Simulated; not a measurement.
# BN (cubic boron nitride): relaxing cell and atoms and elastic constants, part 2 of 2

The task, for BN (cubic boron nitride): 2 runs in a chain (relaxing cell and atoms and elastic constants).

DFT PBEsol, scalar-relativistic, plane waves, PAW. Earlier steps stand in the parts before.

### Step 3. Elastic constants

It takes the final geometry of step 2.

File input.yaml:

```yaml
crystal:
  lattice:
    - [0.0, 1.8028887443, 1.8028887443]
    - [1.8028887443, 0.0, 1.8028887443]
    - [1.8028887443, 1.8028887443, 0.0]
  atoms:
    - { symbol: B, position: [0.0, 0.0, 0.0] }
    - { symbol: "N", position: [0.25, 0.25, 0.25] }
scf:
  occupations: { method: fixed }
output:
  forces: true
  stress: true
  eigenvalues: true
hamiltonian:
  xc: pbesol
kpoints:
  mp_grid: { grid: [10, 10, 10] }
basis:
  ecutwfc: 600
elastic:
  mode: relaxed_ion
```

Command:

```
$ dft run input.yaml --threads 4 --pin off --max-ram 9216MiB --backend cpu --events-out ev --progress --plain --runs-dir out
```

Standard output:

```text
Warning: RAYON_NUM_THREADS=4 ignored (pool sized by the plan → 4); use --threads N
Engine: dft, x86_64-unknown-linux-gnu
Pseudopotentials: kind: paw
Pseudopotential: B, paw, valence charge 3, recommended cutoff 420 eV (normal), B.paw
Pseudopotential: N, paw, valence charge 5, recommended cutoff 420 eV (normal), N.paw
Functional definition: PBEsol
  exchange = pbesol_x
  correlation = pbesol_c
Crystal: 2 atoms, lattice volume = 11.720 Å³
Basis set: ecut = 600 eV, 387 PW (Γ), exchange–correlation on 48×48×48 points (8 copies of the dense FFT grid, shifted against one another)
Bands: 8, of which v1, the nominal top of the filled ones, is band 4 counted from 1 (3 counted from 0)
Symmetry: 24 space group operations
Space group: F-43m (ITA 216), of the structure as read, at distance tolerance 2.3e-5 Å
k-points: 47 of 1000 (time reversal used)
Non-local potential: B, projectors of the file, l = 0: 2, l = 1: 2, l = 2: 1
Non-local potential: N, projectors of the file, l = 0: 2, l = 1: 2, l = 2: 1
PAW form: soft (Blöchl's): semilocal exchange-correlation on the pseudo side does not see the compensation charge
PAW frozen core: B, regenerated for the run's functional, and the local potential with it (the file was generated under x = pbe(κ = 0.804, μ = 0.2195149727645171), c = pbe(β = 0.06672455060314922))
PAW frozen core: N, regenerated for the run's functional, and the local potential with it (the file was generated under x = pbe(κ = 0.804, μ = 0.2195149727645171), c = pbe(β = 0.06672455060314922))
PAW one-centre angular grid: B, 110 points (default); XC on 64 Gauss nodes
PAW one-centre angular grid: N, 110 points (default); XC on 64 Gauss nodes
Initial density: superposition of atomic densities (neutral atoms: chi_scale 0, normalization atom), corrected by the library's trained network
Initial wavefunctions: pseudopotential atomic-orbital guess
Functional: x = pbesol(κ = 0.804, μ = 0.12345679012345678), c = pbesol(β = 0.046)
SCF iter   1: F=—  HF=-533.845908 eV  |F-HF|=—  |Δ(HF+E_count)|=         —  Δρ=8.97e-3  dr2=7.20e-3  ethr=1.77e-3  ⟨swp⟩=3.8  Hψ=2151  notcnv=0  defer=71
preconditioner: auto → none  [insulator: Δε(μ)=4.215 eV  Ē_g=20.029 eV  n_scr=0 (ndim 8)  ℏωp=30.7 eV  f_vac=0.000  ε∞_Penn≈3.3]
SCF iter   2: F=—  HF=-533.843772 eV  |F-HF|=—  |Δ(HF+E_count)|=   2.14e-3  Δρ=2.61e-3  dr2=5.68e-4  ethr=9.00e-5  ⟨swp⟩=2.3  Hψ=894  notcnv=0  defer=87
SCF iter   3: F=—  HF=-533.843607 eV  |F-HF|=—  |Δ(HF+E_count)|=   1.65e-4  Δρ=9.17e-4  dr2=6.17e-5  ethr=7.10e-6  ⟨swp⟩=3.0  Hψ=647  notcnv=0  defer=87
SCF iter   4: F=—  HF=-533.843594 eV  |F-HF|=—  |Δ(HF+E_count)|=   1.32e-5  Δρ=1.80e-4  dr2=1.69e-6  ethr=7.72e-7  ⟨swp⟩=2.0  Hψ=551  notcnv=0  defer=4
SCF iter   5: F=—  HF=-533.843597 eV  |F-HF|=—  |Δ(HF+E_count)|=   2.80e-6  Δρ=1.25e-5  dr2=6.97e-9  ethr=2.12e-8  ⟨swp⟩=2.0  Hψ=536  notcnv=0
SCF iter   6: F=—  HF=-533.843596 eV  |F-HF|=—  |Δ(HF+E_count)|=   1.35e-7  Δρ=1.04e-6  dr2=2.49e-11  ethr=8.71e-11  ⟨swp⟩=2.2  Hψ=549  notcnv=0
SCF iter   7: F=-533.843596 eV  HF=-533.843596 eV  |F-HF|=2.27e-13  |Δ(HF+E_count)|=  3.34e-11  Δρ=3.96e-8  dr2=7.63e-14  ethr=1.00e-12  ⟨swp⟩=4.0  Hψ=1860  notcnv=0
SCF 1 converged in 7 iterations: F = -533.843596 eV  dr2 = 7.63e-14
Crystal: 2 atoms, lattice volume = 11.673 Å³
Symmetry: 8 space group operations
k-points: 102 of 1000 (time reversal used)
Initial density: handed on by an earlier stage of this run
Initial wavefunctions: those handed on with the density
iter 1 solved again at ethr=1.33e-6 eV; its pass at ethr=3.10e-3 eV (dr2=1.07e-4 eV) is discarded
SCF iter   1: F=—  HF=-533.843168 eV  |F-HF|=—  |Δ(HF+E_count)|=         —  Δρ=1.08e-3  dr2=1.08e-4  ethr=1.33e-6  ⟨swp⟩=2.6  Hψ=5731  notcnv=0  defer=201
preconditioner: auto → none  [insulator: Δε(μ)=4.237 eV  Ē_g=20.112 eV  n_scr=0 (ndim 8)  ℏωp=30.7 eV  f_vac=0.000  ε∞_Penn≈3.3]
SCF iter   2: F=—  HF=-533.843136 eV  |F-HF|=—  |Δ(HF+E_count)|=   3.11e-5  Δρ=4.11e-4  dr2=1.33e-5  ethr=1.33e-6  ⟨swp⟩=2.4  Hψ=1238  notcnv=0  defer=146
SCF iter   3: F=—  HF=-533.843133 eV  |F-HF|=—  |Δ(HF+E_count)|=   3.60e-6  Δρ=1.44e-4  dr2=1.78e-6  ethr=1.66e-7  ⟨swp⟩=2.0  Hψ=1169  notcnv=0
SCF iter   4: F=—  HF=-533.843133 eV  |F-HF|=—  |Δ(HF+E_count)|=   6.40e-7  Δρ=2.25e-5  dr2=1.76e-8  ethr=2.22e-8  ⟨swp⟩=2.1  Hψ=1232  notcnv=0
SCF iter   5: F=—  HF=-533.843133 eV  |F-HF|=—  |Δ(HF+E_count)|=   5.53e-8  Δρ=5.39e-7  dr2=1.05e-11  ethr=2.20e-10  ⟨swp⟩=2.0  Hψ=1172  notcnv=0
SCF iter   6: F=—  HF=-533.843133 eV  |F-HF|=—  |Δ(HF+E_count)|=  5.46e-12  Δρ=9.88e-8  dr2=2.81e-13  ethr=1.31e-13 (applied; sched 1.00e-12)  ⟨swp⟩=2.1  Hψ=1196  notcnv=0
SCF iter   7: F=-533.843133 eV  HF=-533.843133 eV  |F-HF|=0.00e0  |Δ(HF+E_count)|=  1.14e-13  Δρ=4.00e-9  dr2=7.79e-16  ethr=1.00e-12  ⟨swp⟩=4.0  Hψ=2419  notcnv=0
SCF 2 converged in 7 iterations: F = -533.843133 eV  dr2 = 7.79e-16
Crystal: 2 atoms, lattice volume = 11.767 Å³
Basis set: ecut = 600 eV, 395 PW (Γ), exchange–correlation on 48×48×48 points (8 copies of the dense FFT grid, shifted against one another)
iter 1 solved again at ethr=9.72e-11 eV; its pass at ethr=3.10e-3 eV (dr2=7.77e-9 eV) is discarded
SCF iter   1: F=—  HF=-533.843135 eV  |F-HF|=—  |Δ(HF+E_count)|=         —  Δρ=1.03e-5  dr2=7.84e-9  ethr=9.72e-11  ⟨swp⟩=2.0  Hψ=5546  notcnv=0  defer=110
preconditioner: auto → none  [insulator: Δε(μ)=4.256 eV  Ē_g=19.995 eV  n_scr=0 (ndim 8)  ℏωp=30.6 eV  f_vac=0.000  ε∞_Penn≈3.3]
SCF iter   2: F=—  HF=-533.843135 eV  |F-HF|=—  |Δ(HF+E_count)|=   5.04e-8  Δρ=4.16e-6  dr2=8.47e-10  ethr=9.72e-11  ⟨swp⟩=2.6  Hψ=1206  notcnv=0  defer=110
SCF iter   3: F=—  HF=-533.843135 eV  |F-HF|=—  |Δ(HF+E_count)|=  1.63e-10  Δρ=1.97e-6  dr2=1.54e-10  ethr=1.06e-11  ⟨swp⟩=2.0  Hψ=1110  notcnv=0  defer=110
SCF iter   4: F=—  HF=-533.843135 eV  |F-HF|=—  |Δ(HF+E_count)|=  1.02e-10  Δρ=8.31e-7  dr2=3.01e-11  ethr=1.93e-12  ⟨swp⟩=1.0  Hψ=816  notcnv=0  defer=110
SCF iter   5: F=—  HF=-533.843135 eV  |F-HF|=—  |Δ(HF+E_count)|=  1.98e-11  Δρ=1.77e-7  dr2=1.30e-12  ethr=3.76e-13 (applied; sched 1.00e-12)  ⟨swp⟩=1.8  Hψ=1099  notcnv=0  defer=110
SCF iter   6: F=-533.843135 eV  HF=-533.843135 eV  |F-HF|=0.00e0  |Δ(HF+E_count)|=  1.14e-12  Δρ=1.92e-8  dr2=1.58e-14  ethr=1.00e-12  ⟨swp⟩=2.2  Hψ=2858  notcnv=0
SCF 3 converged in 6 iterations: F = -533.843135 eV  dr2 = 1.58e-14
Crystal: 2 atoms, lattice volume = 11.744 Å³
SCF iter   1: F=—  HF=-533.843481 eV  |F-HF|=—  |Δ(HF+E_count)|=         —  Δρ=1.36e-6  dr2=4.82e-12  ethr=1.00e-12  ⟨swp⟩=6.2  Hψ=5439  notcnv=0  defer=129
preconditioner: auto → none  [insulator: Δε(μ)=4.276 eV  Ē_g=20.025 eV  n_scr=0 (ndim 8)  ℏωp=30.6 eV  f_vac=0.000  ε∞_Penn≈3.3]
SCF iter   2: F=—  HF=-533.843481 eV  |F-HF|=—  |Δ(HF+E_count)|=  3.20e-10  Δρ=6.82e-7  dr2=1.21e-12  ethr=6.03e-14 (applied; sched 1.00e-12)  ⟨swp⟩=1.0  Hψ=1632  notcnv=0  defer=129
SCF iter   3: F=-533.843481 eV  HF=-533.843481 eV  |F-HF|=0.00e0  |Δ(HF+E_count)|=  1.07e-10  Δρ=1.73e-8  dr2=2.66e-14  ethr=1.00e-12  ⟨swp⟩=2.1  Hψ=2882  notcnv=0
SCF 4 converged in 3 iterations: F = -533.843481 eV  dr2 = 2.66e-14
Crystal: 2 atoms, lattice volume = 11.697 Å³
SCF iter   1: F=—  HF=-533.843483 eV  |F-HF|=—  |Δ(HF+E_count)|=         —  Δρ=9.56e-7  dr2=7.52e-12  ethr=1.00e-12  ⟨swp⟩=5.8  Hψ=5312  notcnv=0  defer=116
preconditioner: auto → none  [insulator: Δε(μ)=4.262 eV  Ē_g=20.082 eV  n_scr=0 (ndim 8)  ℏωp=30.7 eV  f_vac=0.000  ε∞_Penn≈3.3]
SCF iter   2: F=—  HF=-533.843483 eV  |F-HF|=—  |Δ(HF+E_count)|=  1.93e-11  Δρ=4.80e-7  dr2=1.90e-12  ethr=9.41e-14 (applied; sched 1.00e-12)  ⟨swp⟩=1.0  Hψ=1632  notcnv=0  defer=116
SCF iter   3: F=—  HF=-533.843483 eV  |F-HF|=—  |Δ(HF+E_count)|=  6.71e-12  Δρ=5.97e-8  dr2=2.87e-13  ethr=2.37e-14 (applied; sched 1.00e-12)  ⟨swp⟩=2.2  Hψ=1246  notcnv=0  defer=116
SCF iter   4: F=-533.843483 eV  HF=-533.843483 eV  |F-HF|=1.14e-13  |Δ(HF+E_count)|=  1.14e-13  Δρ=6.26e-9  dr2=8.89e-16  ethr=1.00e-12  ⟨swp⟩=4.0  Hψ=2411  notcnv=0
SCF 5 converged in 4 iterations: F = -533.843483 eV  dr2 = 8.89e-16
Basis set: ecut = 600 eV, 391 PW (Γ), exchange–correlation on 48×48×48 points (8 copies of the dense FFT grid, shifted against one another)
Symmetry: 4 space group operations
k-points: 171 of 1000 (time reversal used)
Initial wavefunctions: pseudopotential atomic-orbital guess (no wavefunctions were taken with the density)
iter 1 solved again at ethr=6.91e-6 eV; its pass at ethr=3.10e-3 eV (dr2=5.53e-4 eV) is discarded
SCF iter   1: F=—  HF=-533.843611 eV  |F-HF|=—  |Δ(HF+E_count)|=         —  Δρ=2.69e-3  dr2=5.53e-4  ethr=6.91e-6  ⟨swp⟩=1.8  Hψ=10950  notcnv=0  defer=279
preconditioner: auto → none  [insulator: Δε(μ)=4.287 eV  Ē_g=20.053 eV  n_scr=0 (ndim 8)  ℏωp=30.7 eV  f_vac=0.000  ε∞_Penn≈3.3]
SCF iter   2: F=—  HF=-533.843370 eV  |F-HF|=—  |Δ(HF+E_count)|=   2.41e-4  Δρ=1.07e-3  dr2=8.09e-5  ethr=6.91e-6  ⟨swp⟩=2.7  Hψ=2093  notcnv=0  defer=342
SCF iter   3: F=—  HF=-533.843330 eV  |F-HF|=—  |Δ(HF+E_count)|=   4.05e-5  Δρ=5.04e-5  dr2=1.44e-7  ethr=1.01e-6  ⟨swp⟩=2.0  Hψ=2051  notcnv=0  defer=1
SCF iter   4: F=—  HF=-533.843330 eV  |F-HF|=—  |Δ(HF+E_count)|=   1.53e-7  Δρ=8.89e-6  dr2=5.84e-9  ethr=1.80e-9  ⟨swp⟩=1.5  Hψ=1623  notcnv=0
SCF iter   5: F=—  HF=-533.843330 eV  |F-HF|=—  |Δ(HF+E_count)|=  5.39e-10  Δρ=5.41e-6  dr2=2.56e-9  ethr=7.30e-11  ⟨swp⟩=2.1  Hψ=1958  notcnv=0
SCF iter   6: F=—  HF=-533.843330 eV  |F-HF|=—  |Δ(HF+E_count)|=  8.09e-10  Δρ=7.85e-7  dr2=1.42e-11  ethr=3.20e-11  ⟨swp⟩=2.3  Hψ=1991  notcnv=0
SCF iter   7: F=—  HF=-533.843330 eV  |F-HF|=—  |Δ(HF+E_count)|=  1.02e-11  Δρ=3.92e-8  dr2=1.21e-13  ethr=1.77e-13 (applied; sched 1.00e-12)  ⟨swp⟩=1.3  Hψ=1482  notcnv=0
SCF iter   8: F=-533.843330 eV  HF=-533.843330 eV  |F-HF|=1.14e-13  |Δ(HF+E_count)|=  1.14e-13  Δρ=4.76e-9  dr2=7.56e-16  ethr=1.00e-12  ⟨swp⟩=4.0  Hψ=3988  notcnv=0
SCF 6 converged in 8 iterations: F = -533.843330 eV  dr2 = 7.56e-16
relax step   1: F+E_penalty+E_count = -533.84332969 eV  Δ(F+E_penalty+E_count) = +0.000e0 eV  max|allowed force component| = 9.655e-3 eV/Å  Δτ_max = 0.0000 Å  (8 SCF iters, accepted)
[... from here on, the SCF cycles and remarks between the steps are left out ...]
relax step   2: F+E_penalty+E_count = -533.84333080 eV  Δ(F+E_penalty+E_count) = -1.108e-6 eV  max|allowed force component| = 6.222e-3 eV/Å  Δτ_max = 0.0001 Å  (6 SCF iters, accepted)
relax step   3: F+E_penalty+E_count = -533.84333159 eV  Δ(F+E_penalty+E_count) = -7.872e-7 eV  max|allowed force component| = 1.512e-7 eV/Å  Δτ_max = 0.0001 Å  (7 SCF iters, accepted)
relax step   1: F+E_penalty+E_count = -533.84353134 eV  Δ(F+E_penalty+E_count) = +0.000e0 eV  max|allowed force component| = 4.826e-3 eV/Å  Δτ_max = 0.0000 Å  (7 SCF iters, accepted)
relax step   2: F+E_penalty+E_count = -533.84353181 eV  Δ(F+E_penalty+E_count) = -4.736e-7 eV  max|allowed force component| = 5.988e-8 eV/Å  Δτ_max = 0.0001 Å  (6 SCF iters, accepted)
relax step   1: F+E_penalty+E_count = -533.84353134 eV  Δ(F+E_penalty+E_count) = +0.000e0 eV  max|allowed force component| = 4.826e-3 eV/Å  Δτ_max = 0.0000 Å  (7 SCF iters, accepted)
relax step   2: F+E_penalty+E_count = -533.84353181 eV  Δ(F+E_penalty+E_count) = -4.736e-7 eV  max|allowed force component| = 8.175e-9 eV/Å  Δτ_max = 0.0001 Å  (6 SCF iters, accepted)
relax step   1: F+E_penalty+E_count = -533.84332969 eV  Δ(F+E_penalty+E_count) = +0.000e0 eV  max|allowed force component| = 9.655e-3 eV/Å  Δτ_max = 0.0000 Å  (7 SCF iters, accepted)
relax step   2: F+E_penalty+E_count = -533.84333159 eV  Δ(F+E_penalty+E_count) = -1.896e-6 eV  max|allowed force component| = 7.634e-8 eV/Å  Δτ_max = 0.0002 Å  (7 SCF iters, accepted)
iter 1 solved again at ethr=1.00e-12 eV; its pass at ethr=3.10e-3 eV (dr2=8.76e-14 eV) is discarded
SCF iter   1: F=—  HF=-533.843332 eV  |F-HF|=—  |Δ(HF+E_count)|=         —  Δρ=3.53e-8  dr2=1.01e-13  ethr=1.00e-12  ⟨swp⟩=1.8  Hψ=9035  notcnv=0
SCF iter   2: F=-533.843332 eV  HF=-533.843332 eV  |F-HF|=2.27e-13  |Δ(HF+E_count)|=   4.05e-8  Δρ=2.35e-8  dr2=4.57e-14  ethr=1.00e-12  ⟨swp⟩=3.0  Hψ=5295  notcnv=0
SCF 18 converged in 2 iterations: F = -533.843332 eV  dr2 = 4.57e-14
SCF converged after 7 iterations
Free energy (F): -533.843596 eV
Harris-Foulkes:  -533.843596 eV  (|F-HF|=2.27e-13)
Internal energy: -533.843596 eV  (E = F + TS)
E sigma→0 (E₀):  -533.843596 eV
Fermi energy:    11.259303 eV
--- Per-component energies (eV) ---
  E_band       = 26.592503
  E_kinetic    = 185.313529
  E_local      = -173.642810  (includes V_loc(G=0)·N_el)
  E_nonlocal   = 56.879589
  E_hartree    = 48.238426
  E_xc         = -92.753846
  E_vxc        = -115.796303  (∫ρ·V_xc dr)
  E_paw        = -198.620014  (= ΣΔE_a)
  E_vpaw       = -22.638367  (= ΣTr[D̂ρ^β])
  E_aug_tail   = 0.000012  (compensation charges beyond the density's cutoff)
  E_ewald      = -359.301291
  E_core_change = 0.042810  (= ΣΔE_core)
  E_smearing   = -0.000000  (= −TS)
  E_closure    = 0.000000  (closes the sum)
  Σ components = -533.843596   (vs F -533.843596, Δ=0.00e0)
--- Forces (eV/Å), atoms counted from 1 ---
  atom   1  B      0.00000000    -0.00000000    -0.00000000
  atom   2  N     -0.00000000    -0.00000000     0.00000000
  max |Σ_I F_I| component: 5.55e-16 eV/Å
--- Stress (GPa, compression-positive) ---
        0.000128       0.000000      -0.000000
        0.000000       0.000128       0.000000
        0.000000       0.000000       0.000128
  P = ⅓ Tr σ = 0.0001 GPa (0.001 kbar)
--- Band table (eV; the first three rows and the last of 47) ---
  k-point 0: bands = ["-9.0809", "11.2593", "11.2593", "11.2593", "20.0648", "20.0648", "20.0648", "21.6246"]
  k-point 1: bands = ["-8.8350", "9.9738", "11.0012", "11.0012", "20.3363", "20.4529", "20.4529", "22.4285"]
  k-point 2: bands = ["-8.1103", "7.2277", "10.4222", "10.4222", "20.7220", "21.2523", "21.2523", "24.0796"]
  k-point 46: bands = ["-3.0911", "3.2786", "4.5662", "4.7600", "19.9049", "24.2317", "25.4081", "27.3112"]
--- Elastic constants: 2 strain directions × 4 members + reference (group order 24) ---
  dense FFT box of the reference and of every strained cell: 24×24×24
  strains applied: 11, 23; error gains: componentwise 1.00 (the most a stress slope's error grows in a printed constant), spectral 1.73 (1 for all six strains in a standard setting)
  C = ∂σ_k/∂η_j (tension-positive GPa; Voigt order 11 22 33 23 13 12):
       793.104    182.529    182.529     -0.000      0.000      0.000
       182.529    793.104    182.529     -0.000      0.000      0.000
       182.529    182.529    793.104     -0.000      0.000      0.000
         0.000     -0.000     -0.000    456.069     -0.000      0.000
         0.000      0.000      0.000      0.000    456.069     -0.000
         0.000     -0.000     -0.000      0.000     -0.000    456.069
  reference stress σ⁰ (GPa):     -0.000     -0.000     -0.000     -0.000      0.000     -0.000
  C* (energy form; C + prestress term) asymmetry max|C*_kj − C*_jk| = 5.684e-14 GPa — a small one proves nothing (zero by symmetry where the batch's group is 432, −43m or m−3m); a large one is finite-difference/SCF noise where every solve meets its electron count
  moduli (Voigt/Reuss/Hill, GPa): K = 386.05/386.05/386.05   G = 395.76/380.83/388.29   E = 872.40   ν = 0.123
  mechanically stable: yes (min eigenvalue of sym C = 456.07 GPa)
  strain η (Voigt 11):  stress-route row diagonal C_11 = 793.10 GPa, energy-path curvature d²(F+E_count+ΔE)/dδ²/Ω₀ = 793.05 GPa
    cells at ±δ against ±2δ: C21 182.53 and 182.55 GPa, apart by 0.00 % of the column's largest entry
         δ    σ_11 (GPa)             F (eV)   n_scf  n_hpsi   n_pw
    -4.000e-3      -3.1866        -533.8431334       7   14804    398   relax 0 steps, max|allowed force component| 1.11e-16 eV/Å
    -2.000e-3      -1.5900        -533.8434827       4   11247    399   relax 0 steps, max|allowed force component| 1.11e-16 eV/Å
     2.000e-3       1.5824        -533.8434814       3   10597    399   relax 0 steps, max|allowed force component| 1.12e-16 eV/Å
     4.000e-3       3.1581        -533.8431346       6   13286    402   relax 0 steps, max|allowed force component| 4.45e-16 eV/Å
  strain η (Voigt 23):  stress-route row diagonal C_44 = 456.07 GPa, energy-path curvature d²(F+E_count+ΔE)/dδ²/Ω₀ = 456.01 GPa
    cells at ±δ against ±2δ: C44 456.06 and 456.05 GPa, apart by 0.00 % of the column's largest entry
         δ    σ_23 (GPa)             F (eV)   n_scf  n_hpsi   n_pw
    -4.000e-3      -1.8242        -533.8433316       2   14308    399   relax 3 steps, max|allowed force component| 1.51e-7 eV/Å
    -2.000e-3      -0.9121        -533.8435318       2   15418    399   relax 2 steps, max|allowed force component| 5.99e-8 eV/Å
     2.000e-3       0.9121        -533.8435318       2   15436    399   relax 2 steps, max|allowed force component| 8.18e-9 eV/Å
     4.000e-3       1.8242        -533.8433316       2   15405    399   relax 2 steps, max|allowed force component| 7.63e-8 eV/Å
```

It took 5.2 s on 4 threads of Intel Xeon 6975P-C (Granite Rapids), shared host; peak memory 0.38 GiB.

Derived from the tensor and the density, 3.516 g/cm³, with v_l = √((B+4G/3)/ρ), v_t = √(G/ρ), v_m = [(2/v_t³+1/v_l³)/3]^(−1/3) and Θ = (ħ/k_B)·v_m·(6π²n/V)^(1/3):

| quantity | value |
| --- | --- |
| bulk modulus B | 386.1 GPa |
| shear modulus G | 388.3 GPa |
| B/G | 0.99 |
| universal anisotropy index | 0.20 |
| sound speeds v_l, v_t | 16032, 10509 m/s |
| Debye temperature Θ | 1901 K |

Young's modulus by Cartesian direction:

```csv
direction,E (GPa)
"(1, 0, 0)",725
"(0, 1, 0)",725
"(0, 0, 1)",725
"(1, 1, 0)",902
"(1, 0, 1)",902
"(0, 1, 1)",902
"(1, 1, 1)",982
```

### Step 4. Summary of results

What follows sums up all 2 parts.

| step | volume (Å³/atom) | pressure (GPa) | energy (eV) | gap on the mesh (eV) | time |
| --- | --- | --- | --- | --- | --- |
| 2 | 5.86 | 0.0 | -533.844 | 4.30 | 1.4 s |

```
                           quantity                                                                      value
relaxed cell, step 2 (conventional)  a = 3.606 Å, b = 3.606 Å, c = 3.606 Å, α = 90.00°, β = 90.00°, γ = 90.00°
        C11, C12, C44 (relaxed-ion)                                                          793, 183, 456 GPa
       B, G, E (Hill) (relaxed-ion)                                                          386, 388, 872 GPa
        Poisson ratio (relaxed-ion)                                                                       0.12
                  Debye temperature                                                                     1901 K
```

What this shows: The tensor is positive definite (least eigenvalue 456 GPa), so the crystal resists every homogeneous strain. By Pugh's rule of thumb B/G = 0.99 (under 1.75) points to a brittle solid; Young's modulus ranges from about 725 to 982 GPa with direction. A measured bulk modulus of BN is 395 GPa (300 K; quoted in “Effect of nanostructuration on compressibility of cubic BN”, 2012, arxiv:1208.3664); the calculated 386 GPa misses it by -2.3 %. The run is for a static lattice at zero temperature. A measured lattice constant a of BN is 3.6152 Å (295 K; “Equation of state of cubic boron nitride at high pressures and temperatures”, 2007, arxiv:cond-mat/0702656); the calculated 3.606 Å misses it by -0.3 %. 2 values of this kind are on record in papers (3.6152 to 3.616 Å); this one was drawn at random among those near their median, those with a stated uncertainty first. That is the cell relaxed with PBEsol, without thermal expansion or zero-point motion.

These are semilocal Kohn-Sham gaps, which aren't the measured quantity. Such gaps usually fall short of the measured ones.
